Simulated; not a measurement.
# S on Ni (Nickel) (100), part 2 of 4

This session takes Ni (Nickel) and sets out to cut and relax a (100) slab, then find where and how strongly S adsorbs.

DFT PBE+D3(BJ), scalar-relativistic, plane waves, PAW.

### Step 4. S put at a top (Ni) site

input.yaml

```yaml
crystal:
  lattice:
    - [3.4781861089, 0.0, 0.0]
    - [0.0, 3.4781861089, 0.0]
    - [0.0, 0.0, 25.9563722178]
  atoms:
    - { symbol: Ni, position: [0.0, 0.5, 0.3274725732], spin: 0.84 }
    - { symbol: Ni, position: [0.5, 0.0, 0.3274725732], spin: 0.84 }
    - { symbol: Ni, position: [0.5, 0.5, 0.394473194], spin: 0.74 }
    - { symbol: Ni, position: [0.0, 0.0, 0.394473194], spin: 0.74 }
    - { symbol: Ni, position: [0.0, 0.5, 0.4621740688], spin: 0.74 }
    - { symbol: Ni, position: [0.5, 0.0, 0.4621740688], spin: 0.74 }
    - { symbol: Ni, position: [0.5, 0.5, 0.5299925552], spin: 0.74 }
    - { symbol: Ni, position: [0.0, 0.0, 0.5299925552], spin: 0.74 }
    - { symbol: Ni, position: [0.0, 0.5, 0.5958274598], spin: 0.83 }
    - { symbol: Ni, position: [0.5, 0.0, 0.5958274598], spin: 0.83 }
    - { symbol: S, position: [0.5, 0.0, 0.6844376855], spin: 2.0 }
basis:
  ecutwfc: 420
kpoints:
  mp_grid: { grid: [8, 8, 1] }
hamiltonian:
  xc: pbe
  dispersion: d3bj
scf:
  occupations: { method: gaussian, width: 0.1 }
output:
  forces: true
  eigenvalues: true
  populations: true
magnetization:
  spin_polarized: true
relax:
  adjacent_minimum: "off"
  f_tol: 0.03
  max_steps: 70
  constraints: [{ sites: [0, 1, 2, 3] }]
efield:
  axis: 3
  dipole_correction: true
```

Started as:

```console
$ dft run input.yaml --threads 4 --pin off --max-ram 10240MiB --backend cpu --events-out ev --progress --plain --runs-dir out
```

Standard output:

```text
Warning: RAYON_NUM_THREADS=4 ignored (pool sized by the plan → 4); use --threads N
Engine: dft, x86_64-unknown-linux-gnu
Pseudopotentials: kind: paw
Pseudopotential: Ni, paw, valence charge 18, recommended cutoff 420 eV (normal), Ni.paw
Pseudopotential: S, paw, valence charge 6, recommended cutoff 420 eV (normal), S.paw
Functional definition: PBE
  parameter kappa = 0.804
  parameter beta = 0.06672455060314922
  exchange = pbe_x(kappa = kappa, mu = beta*pi^2/3)
  correlation = pbe_c(beta = beta)
Crystal: 11 atoms, lattice volume = 314.014 Å³
Basis set: ecut = 420 eV, 6099 PW (Γ), exchange–correlation on 48×48×360 points (8 copies of the dense FFT grid, shifted against one another)
Bands: 118, of which v1, the nominal top of the filled ones, is band 93 counted from 1 (92 counted from 0)
Symmetry: 8 space group operations
k-points: 15 of 64
Non-local potential: Ni, projectors of the file, l = 0: 3, l = 1: 2, l = 2: 3, l = 3: 1
Non-local potential: S, projectors of the file, l = 0: 2, l = 1: 2, l = 2: 2
PAW form: soft (Blöchl's): semilocal exchange-correlation on the pseudo side does not see the compensation charge
PAW one-centre angular grid: Ni, 590 points (default); XC on 64 Gauss nodes
PAW one-centre angular grid: S, 110 points (default); XC on 64 Gauss nodes
Initial density: superposition of atomic densities (neutral atoms: chi_scale 0, normalization atom)
Starting moments: Σ|m| = 9.78 μB on 11 of 11 sites
Initial wavefunctions: pseudopotential atomic-orbital guess
Functional: x = pbe(κ = 0.804, μ = 0.2195149727645171), c = pbe(β = 0.06672455060314922)
SCF iter   1: F=—  HF=-59289.748021 eV  |F-HF|=—  |Δ(HF+E_count)|=         —  Δρ=3.09e-2 (↑1.40e-2 ↓3.09e-2)  dr2=1.17e1  dr2_m=7.13e-1  M=9.431 μB ∫|m|=9.839 μB  β_m=1.00  ethr=3.10e-3  p=0.000 e·Å  D=4.04e-6 V/Å  ΔV_dip=-0.00 eV  dr2_dipole=2.72e-1  V_vac-E_F(+/−)=7.15/7.15 eV  ⟨swp⟩=9.6  Hψ=17948  notcnv=0  defer=139
Mixer restart at iter 1: flushing history
efield: sawtooth ramp at fractional position 0.9560 (placed from the atoms, in the widest stretch of the axis that holds none; the zero of the levels goes with the place), width 0.1000; the density the first Hamiltonian is built on has a dipole p = 0.000 e·Å; the dipole correction subtracts the counter field D = 4.04e-6 V/Å, which shifts the + side's vacuum level by -0.00 eV against the − side's; the planar-averaged density in the ramp window peaks in size at 9.2e-6 e/Å³
preconditioner: auto → LDOS  [metal: Δε(μ)=0.005 eV  Ē_g=7.789 eV  σ=0.100 eV  W_gap=0.03  n_scr=80 (ndim 8)  ℏωp=21.6 eV  f_vac=0.541  D(μ)=19.92/eV (n_scr^D=194)]
spin=Collinear: LDOS preconditioning applied to the charge; magnetization (m = ρ↑ − ρ↓) channel mixes plain (no charge-response kernel on spin).
SCF iter   2: F=—  HF=-59291.052660 eV  |F-HF|=—  |Δ(HF+E_count)|=    1.30e0  Δρ=1.31e-2 (↑1.31e-2 ↓1.17e-2)  dr2=1.98e0  dr2_m=1.66e-2  M=8.991 μB ∫|m|=9.766 μB  β_m=0.31  ethr=3.10e-3  p=-0.015 e·Å  D=-8.63e-3 V/Å  ΔV_dip=0.22 eV  dr2_dipole=5.35e-2  V_vac-E_F(+/−)=6.52/6.29 eV  ⟨swp⟩=2.2  Hψ=5742  notcnv=0  defer=439
density mixer auto → msr1: a metal under ldos (density of states about μ 3.37 of a free-electron gas's, 80 screened modes)
SCF iter   3: F=—  HF=-59294.875829 eV  |F-HF|=—  |Δ(HF+E_count)|=    3.82e0  Δρ=6.45e-3 (↑5.16e-3 ↓6.45e-3)  dr2=3.22e-1  dr2_m=1.37e-2  M=8.834 μB ∫|m|=9.668 μB  β_m=0.43  ethr=1.07e-3  p=-0.027 e·Å  D=-1.58e-2 V/Å  ΔV_dip=0.41 eV  dr2_dipole=6.25e-3  V_vac-E_F(+/−)=6.23/5.82 eV  ⟨swp⟩=2.6  Hψ=5673  notcnv=0  defer=435
SCF iter   4: F=—  HF=-59298.384839 eV  |F-HF|=—  |Δ(HF+E_count)|=    3.51e0  Δρ=6.59e-3 (↑3.41e-3 ↓6.59e-3)  dr2=1.99e-1  dr2_m=1.86e-2  M=8.519 μB ∫|m|=9.457 μB  β_m=0.72  ethr=1.73e-4  p=-0.041 e·Å  D=-2.37e-2 V/Å  ΔV_dip=0.62 eV  dr2_dipole=1.52e-2  V_vac-E_F(+/−)=5.98/5.37 eV  ⟨swp⟩=2.6  Hψ=6993  notcnv=0  defer=446
SCF iter   5: F=—  HF=-59299.719695 eV  |F-HF|=—  |Δ(HF+E_count)|=         —  Δρ=9.26e-3 (↑5.63e-3 ↓9.26e-3)  dr2=9.70e-2  dr2_m=1.40e-1  M=7.410 μB ∫|m|=8.380 μB  β_m=0.72  ethr=1.07e-4  p=-0.070 e·Å  D=-4.02e-2 V/Å  ΔV_dip=1.04 eV  dr2_dipole=2.95e-3  V_vac-E_F(+/−)=6.14/5.10 eV  ⟨swp⟩=2.2  Hψ=6687  notcnv=0  defer=456
SCF iter   6: F=—  HF=-59299.742943 eV  |F-HF|=—  |Δ(HF+E_count)|=   2.32e-2  Δρ=4.89e-3 (↑2.81e-3 ↓4.89e-3)  dr2=4.92e-2  dr2_m=2.69e-2  M=7.229 μB ∫|m|=8.165 μB  β_m=0.86  ethr=5.21e-5  p=-0.076 e·Å  D=-4.36e-2 V/Å  ΔV_dip=1.13 eV  dr2_dipole=1.40e-4  V_vac-E_F(+/−)=6.17/5.04 eV  ⟨swp⟩=2.1  Hψ=5687  notcnv=0  defer=451
SCF iter   7: F=—  HF=-59299.754684 eV  |F-HF|=—  |Δ(HF+E_count)|=   1.17e-2  Δρ=4.19e-3 (↑1.95e-3 ↓4.19e-3)  dr2=5.66e-2  dr2_m=9.50e-3  M=7.074 μB ∫|m|=7.991 μB  β_m=0.71  ethr=2.65e-5  p=-0.081 e·Å  D=-4.66e-2 V/Å  ΔV_dip=1.21 eV  dr2_dipole=1.24e-5  V_vac-E_F(+/−)=6.15/4.94 eV  ⟨swp⟩=2.1  Hψ=6474  notcnv=0  defer=450
SCF iter   8: F=—  HF=-59299.741524 eV  |F-HF|=—  |Δ(HF+E_count)|=   1.32e-2  Δρ=1.61e-3 (↑1.61e-3 ↓1.50e-3)  dr2=1.03e-2  dr2_m=3.23e-3  M=7.000 μB ∫|m|=7.913 μB  β_m=0.70  ethr=2.65e-5  p=-0.082 e·Å  D=-4.71e-2 V/Å  ΔV_dip=1.22 eV  dr2_dipole=1.01e-4  V_vac-E_F(+/−)=6.17/4.94 eV  ⟨swp⟩=2.0  Hψ=5894  notcnv=0  defer=451
SCF iter   9: F=—  HF=-59299.742287 eV  |F-HF|=—  |Δ(HF+E_count)|=   7.64e-4  Δρ=1.56e-3 (↑1.01e-3 ↓1.56e-3)  dr2=3.77e-3  dr2_m=3.55e-3  M=6.920 μB ∫|m|=7.834 μB  β_m=0.84  ethr=5.55e-6  p=-0.081 e·Å  D=-4.64e-2 V/Å  ΔV_dip=1.20 eV  dr2_dipole=7.87e-6  V_vac-E_F(+/−)=6.15/4.95 eV  ⟨swp⟩=3.0  Hψ=6899  notcnv=0  defer=451
SCF iter  10: F=—  HF=-59299.744474 eV  |F-HF|=—  |Δ(HF+E_count)|=   2.19e-3  Δρ=1.17e-3 (↑9.46e-4 ↓1.17e-3)  dr2=3.46e-3  dr2_m=2.06e-3  M=6.743 μB ∫|m|=7.653 μB  β_m=0.49  ethr=2.02e-6  p=-0.082 e·Å  D=-4.71e-2 V/Å  ΔV_dip=1.22 eV  dr2_dipole=2.72e-5  V_vac-E_F(+/−)=6.15/4.93 eV  ⟨swp⟩=3.0  Hψ=7155  notcnv=0  defer=451
SCF iter  11: F=—  HF=-59299.744442 eV  |F-HF|=—  |Δ(HF+E_count)|=   3.19e-5  Δρ=7.43e-4 (↑6.20e-4 ↓7.43e-4)  dr2=2.25e-3  dr2_m=6.92e-4  M=6.613 μB ∫|m|=7.517 μB  β_m=0.66  ethr=1.86e-6  p=-0.083 e·Å  D=-4.77e-2 V/Å  ΔV_dip=1.24 eV  dr2_dipole=4.32e-4  V_vac-E_F(+/−)=6.16/4.92 eV  ⟨swp⟩=3.1  Hψ=6996  notcnv=0  defer=451
SCF iter  12: F=—  HF=-59299.744591 eV  |F-HF|=—  |Δ(HF+E_count)|=   1.49e-4  Δρ=6.40e-4 (↑6.40e-4 ↓6.27e-4)  dr2=5.12e-4  dr2_m=9.99e-4  M=6.476 μB ∫|m|=7.370 μB  β_m=0.68  ethr=1.21e-6  p=-0.081 e·Å  D=-4.66e-2 V/Å  ΔV_dip=1.21 eV  dr2_dipole=8.14e-5  V_vac-E_F(+/−)=6.15/4.94 eV  ⟨swp⟩=3.1  Hψ=6858  notcnv=0  defer=451
SCF iter  13: F=—  HF=-59299.744598 eV  |F-HF|=—  |Δ(HF+E_count)|=   7.01e-6  Δρ=2.97e-4 (↑2.06e-4 ↓2.97e-4)  dr2=8.83e-5  dr2_m=1.63e-4  M=6.579 μB ∫|m|=7.475 μB  β_m=0.78  ethr=2.75e-7  p=-0.081 e·Å  D=-4.66e-2 V/Å  ΔV_dip=1.21 eV  dr2_dipole=1.16e-6  V_vac-E_F(+/−)=6.15/4.94 eV  ⟨swp⟩=3.7  Hψ=6984  notcnv=0  defer=451
SCF iter  14: F=—  HF=-59299.744630 eV  |F-HF|=—  |Δ(HF+E_count)|=   3.27e-5  Δρ=1.35e-4 (↑1.06e-4 ↓1.35e-4)  dr2=3.56e-5  dr2_m=3.47e-5  M=6.566 μB ∫|m|=7.460 μB  β_m=0.80  ethr=4.75e-8  p=-0.081 e·Å  D=-4.64e-2 V/Å  ΔV_dip=1.21 eV  dr2_dipole=1.58e-6  V_vac-E_F(+/−)=6.15/4.95 eV  ⟨swp⟩=3.0  Hψ=5595  notcnv=0  defer=451
SCF iter  15: F=—  HF=-59299.744639 eV  |F-HF|=—  |Δ(HF+E_count)|=   8.43e-6  Δρ=1.03e-4 (↑3.44e-5 ↓1.03e-4)  dr2=4.81e-5  dr2_m=5.22e-6  M=6.553 μB ∫|m|=7.445 μB  β_m=0.75  ethr=1.91e-8  p=-0.080 e·Å  D=-4.64e-2 V/Å  ΔV_dip=1.20 eV  dr2_dipole=4.79e-7  V_vac-E_F(+/−)=6.15/4.95 eV  ⟨swp⟩=3.0  Hψ=6722  notcnv=0  defer=451
SCF iter  16: F=-59299.744617 eV  HF=-59299.744637 eV  |F-HF|=2.04e-5  |Δ(HF+E_count)|=   1.30e-6  Δρ=6.60e-5 (↑3.00e-5 ↓6.60e-5)  dr2=2.12e-5  dr2_m=1.59e-6  M=6.555 μB ∫|m|=7.446 μB  ethr=1.21e-8  p=-0.080 e·Å  D=-4.63e-2 V/Å  ΔV_dip=1.20 eV  dr2_dipole=1.51e-7  V_vac-E_F(+/−)=6.15/4.95 eV  ⟨swp⟩=15.3  Hψ=21387  notcnv=0
SCF 1 converged in 16 iterations: F = -59299.744617 eV  dr2 = 2.12e-5
relax step   1: F+E_penalty+E_count = -59299.74461695 eV  Δ(F+E_penalty+E_count) = +0.000e0 eV  max|allowed force component| = 2.487e0 eV/Å  Δτ_max = 0.0000 Å  (16 SCF iters, dr2 threshold 2.25e-5 eV, accepted)
[... from here on, the SCF cycles and remarks between the steps are left out ...]
relax step   2: F+E_penalty+E_count = -59300.16293045 eV  Δ(F+E_penalty+E_count) = -4.183e-1 eV  max|allowed force component| = 1.616e0 eV/Å  Δτ_max = 0.1948 Å  (10 SCF iters, dr2 threshold 1.00e-4 eV, accepted)
relax step   3: F+E_penalty+E_count = -59300.24675149 eV  Δ(F+E_penalty+E_count) = -8.382e-2 eV  max|allowed force component| = 2.098e0 eV/Å  Δτ_max = 0.1948 Å  (11 SCF iters, dr2 threshold 1.00e-4 eV, accepted)
relax step   4: F+E_penalty+E_count = -59300.38471457 eV  Δ(F+E_penalty+E_count) = -1.380e-1 eV  max|allowed force component| = 9.653e-1 eV/Å  Δτ_max = 0.1243 Å  (9 SCF iters, dr2 threshold 1.00e-4 eV, accepted)
relax step   5: F+E_penalty+E_count = -59300.42873230 eV  Δ(F+E_penalty+E_count) = -4.402e-2 eV  max|allowed force component| = 1.177e0 eV/Å  Δτ_max = 0.1988 Å  (9 SCF iters, dr2 threshold 1.00e-4 eV, accepted)
relax step   6: F+E_penalty+E_count = -59300.48968394 eV  Δ(F+E_penalty+E_count) = -6.095e-2 eV  max|allowed force component| = 3.531e-1 eV/Å  Δτ_max = 0.1824 Å  (8 SCF iters, dr2 threshold 1.00e-4 eV, accepted)
relax step   7: F+E_penalty+E_count = -59300.51131620 eV  Δ(F+E_penalty+E_count) = -2.163e-2 eV  max|allowed force component| = 2.411e-1 eV/Å  Δτ_max = 0.1213 Å  (12 SCF iters, dr2 threshold 1.12e-5 eV, accepted)
relax step   8: F+E_penalty+E_count = -59300.53594061 eV  Δ(F+E_penalty+E_count) = -2.462e-2 eV  max|allowed force component| = 2.191e-1 eV/Å  Δτ_max = 0.1985 Å  (13 SCF iters, dr2 threshold 5.23e-6 eV, accepted)
relax step   9: F+E_penalty+E_count = -59300.54227200 eV  Δ(F+E_penalty+E_count) = -6.331e-3 eV  max|allowed force component| = 1.046e-1 eV/Å  Δτ_max = 0.1095 Å  (10 SCF iters, dr2 threshold 2.24e-5 eV, accepted)
relax step  10: F+E_penalty+E_count = -59300.54315013 eV  Δ(F+E_penalty+E_count) = -8.781e-4 eV  max|allowed force component| = 2.942e-3 eV/Å  Δτ_max = 0.0095 Å  (9 SCF iters, dr2 threshold 2.49e-6 eV, accepted)
relax step  11: F+E_penalty+E_count = -59300.54315027 eV  Δ(F+E_penalty+E_count) = -1.363e-7 eV  max|allowed force component| = 2.937e-3 eV/Å  Δτ_max = 0.0000 Å  (2 SCF iters, accepted)
SCF converged after 2 iterations
Stability not checked: this state was not tested for a lower state beside it, because the mixer in use, unlike msr1, does not test its closes by its own steps (another_mixer; see scf.mixing.algorithm and scf.lower_state_search)
Magnetization: 5.6543 μB (95.8272 up, 90.1728 down)
Absolute magnetization: 6.5179 μB (∫|ρ↑−ρ↓|, with the PAW one-centre terms)
Spin contamination: 0.1414 ħ² per cell (⟨S²⟩ above its minimum at these occupations)
Per-site moments (μB) at R_I (Å): [(0.7450784687925335, 1.0145227052060737), (0.7581054624937713, 1.0145227052060737), (0.6892864952112058, 1.0145227052060737), (0.6892864952112062, 1.0145227052060737), (0.6813291045445637, 1.0136653725478064), (0.6791409022089725, 1.0134403534973606), (0.6748084568409752, 0.9740057903041109), (0.6748084568409753, 0.9740057903041109), (-0.014537748304190655, 1.0775265710260074), (0.38138467900066386, 0.8320907655309444), (0.009786300748942088, 0.8320907655309444)]
Free energy (F): -59300.543150 eV
Harris-Foulkes:  -59300.543150 eV  (|F-HF|=2.26e-8)
Internal energy: -59300.464621 eV  (E = F + TS)
E sigma→0 (E₀):  -59300.503885 eV
Entropy (-TS):   -0.078530 eV (-7.139 meV/atom)
Fermi energy:    3.723256 eV
Dipole field:    D = -0.011109 V/Å  (p = -0.019278 e·Å, saw-weighted, corrected)
Work function:   Φ+ = 5.2310 eV   Φ− = 4.9425 eV
Levels:          The Fermi level and band energies are counted from a zero that moves with the ramp; work functions are not
--- Per-component energies (eV) ---
  E_band       = -5439.032991
  E_kinetic    = 2924.694117
  E_local      = -488047.484588  (includes V_loc(G=0)·N_el)
  E_nonlocal   = 6402.450075
  E_hartree    = 239868.669352
  E_xc         = -938.095863
  E_vxc        = -1171.337738  (∫ρ·V_xc dr)
  E_paw        = -16911.594713  (= ΣΔE_a)
  E_vpaw       = -5282.853793  (= ΣTr[D̂ρ^β])
  E_aug_tail   = 0.005299  (compensation charges beyond the density's cutoff)
  E_efield     = 0.000107  (sawtooth field / dipole correction)
  E_vefield    = -1.839222  (∫n·V_field dr)
  E_ewald      = 197404.862487
  E_disp       = -3.970892  (pairwise vdW)
  E_smearing   = -0.078530  (= −TS)
  E_closure    = 0.000000  (closes the sum)
  Σ components = -59300.543150   (vs F -59300.543150, Δ=0.00e0)
--- Forces (eV/Å), atoms counted from 1 ---
  atom   1  Ni    -0.00000000     0.00000000     0.18121907
  atom   2  Ni     0.00000000     0.00000000     0.13839506
  atom   3  Ni     0.00000000     0.00000000    -0.16066258
  atom   4  Ni     0.00000000     0.00000000    -0.16066258
  atom   5  Ni    -0.00000000     0.00000000     0.00174891
  atom   6  Ni     0.00000000     0.00000000     0.00021820
  atom   7  Ni    -0.00000000     0.00000000    -0.00022323
  atom   8  Ni     0.00000000     0.00000000    -0.00022323
  atom   9  Ni     0.00000000     0.00000000    -0.00271416
  atom  10  Ni     0.00000000     0.00000000    -0.00008175
  atom  11  S      0.00000000     0.00000000     0.00293728
  max |Σ_I F_I| component: 4.90e-5 eV/Å
--- Band table (eV; the first three rows and the last of 30) ---
  k-point 0 ↑: bands = ["-100.0307", "-100.0101", "-99.9958", "-99.9468", "-99.8427", "-99.8145", "-99.7674", "-99.6162", "-99.5905", "-98.8874", "-60.6210", "-60.4828", "-60.4699", "-60.4699", "-60.4076", "-60.4076", "-60.4051", "-60.3922", "-60.3454", "-60.3406", "-60.3406", "-60.3217", "-60.3217", "-60.2770", "-60.2770", "-60.1762", "-60.1761", "-60.1292", "-60.1292", "-60.1203", "-60.1203", "-60.0059", "-60.0059", "-59.9377", "-59.9377", "-59.8679", "-59.8448", "-59.3784", "-59.3784", "-59.1481", "-9.9553", "-5.0508", "-3.6077", "-1.9982", "-1.0381", "-0.9373", "-0.8509", "-0.8119", "-0.5779", "-0.4770", "-0.4575", "-0.4575", "-0.0392", "0.0252", "0.1316", "0.1316", "0.1317", "0.6300", "0.6536", "0.6536", "0.8111", "1.0487", "1.3816", "1.3816", "1.5156", "1.5156", "1.8922", "1.9364", "1.9364", "2.0069", "2.1995", "2.2379", "2.2379", "2.3481", "2.3997", "2.5243", "2.6729", "2.6729", "2.6738", "2.7244", "2.7556", "2.7556", "2.8199", "2.8230", "3.0206", "3.0907", "3.0937", "3.1368", "3.1368", "3.1465", "3.2385", "3.2632", "3.2699", "3.3849", "3.5735", "3.7091", "3.7091", "4.1122", "5.2766", "6.9928", "7.1684", "7.1684", "8.5493", "8.6946", "9.3085", "9.3085", "9.5079", "10.2748", "10.9551", "11.3342", "11.6995", "11.6995", "11.7365", "13.1300", "13.3475", "13.3761", "13.7767", "13.7767"]
[... 3 lines left out ...]
--- Relaxed structure (11 steps of the walk, 11 accepted, 0 SCFs on fresh bases) ---
  F+E_penalty+E_count = -59300.54315027 eV   max|allowed force component| = 2.937e-3 eV/Å
  atoms:
    - { symbol: Ni, position: [0.0, 0.5, 0.32747257319999995] }
    - { symbol: Ni, position: [0.5, 0.0, 0.32747257319999995] }
    - { symbol: Ni, position: [0.5, 0.5, 0.394473194] }
    - { symbol: Ni, position: [0.0, 0.0, 0.394473194] }
    - { symbol: Ni, position: [-8.651824381694045e-36, 0.5, 0.46211821794478775] }
    - { symbol: Ni, position: [0.5, 0.0, 0.4621479676390796] }
    - { symbol: Ni, position: [0.5, 0.5, 0.5290055517141358] }
    - { symbol: Ni, position: [1.2761440962998716e-35, 0.0, 0.5290055517141358] }
    - { symbol: Ni, position: [1.90340136397269e-35, 0.5, 0.6343449954630118] }
    - { symbol: Ni, position: [0.5, 0.0, 0.590538325983969] }
    - { symbol: S, position: [0.5, 0.0, 0.6682529510361229] }
--- Löwdin populations: 11 sites ---
  site symbol       q [e]    m [muB]
     0     Ni     17.8059     0.7359
     1     Ni     17.8121     0.7569
     2     Ni     17.7709     0.6789
     3     Ni     17.7709     0.6789
     4     Ni     17.7596     0.6672
     5     Ni     17.7851     0.6688
     6     Ni     17.7944     0.6699
     7     Ni     17.7944     0.6699
     8     Ni     17.5100    -0.0162
     9     Ni     17.7152     0.3680
    10      S      6.3542     0.0332
  spilling = 0.011438 (of n_electrons = 186.000000)
```

Wall time 3.7 min (4 threads of Intel Xeon 6975P-C (Granite Rapids), shared host); peak memory 1.6 GiB.

The steps of the relaxation:

```
step  energy from step 1 (eV/cell)  largest force component (eV/Å)
   1                        0.0000                          2.4872
   2                       -0.4183                          1.6163
   3                       -0.5021                          2.0981
   4                       -0.6401                          0.9653
   5                       -0.6841                          1.1770
   6                       -0.7451                          0.3531
   7                       -0.7667                          0.2411
   8                       -0.7913                          0.2191
   9                       -0.7977                          0.1046
  10                       -0.7985                          0.0029
  11                       -0.7985                          0.0029
```

Step 1 is the start.

Read from this run: work function 5.23 eV (top face), 4.94 eV (bottom face); dipole along +c -0.019 e·Å per cell.

Site by site:

| atom | moment in the atom's sphere (μB) | Löwdin electrons |
| --- | --- | --- |
| Ni1 | 0.75 | 17.81 |
| Ni2 | 0.76 | 17.81 |
| Ni3 | 0.69 | 17.77 |
| Ni4 | 0.69 | 17.77 |
| Ni5 | 0.68 | 17.76 |
| Ni6 | 0.68 | 17.79 |
| Ni7 | 0.67 | 17.79 |
| Ni8 | 0.67 | 17.79 |
| Ni9 | -0.01 | 17.51 |
| Ni10 | 0.38 | 17.71 |
| S11 | 0.01 | 6.35 |

The Löwdin counts miss 2.13 of the 186 electrons, which the atomic orbitals do not span, so they are no charges.

(Continued in part 3 of 4.)
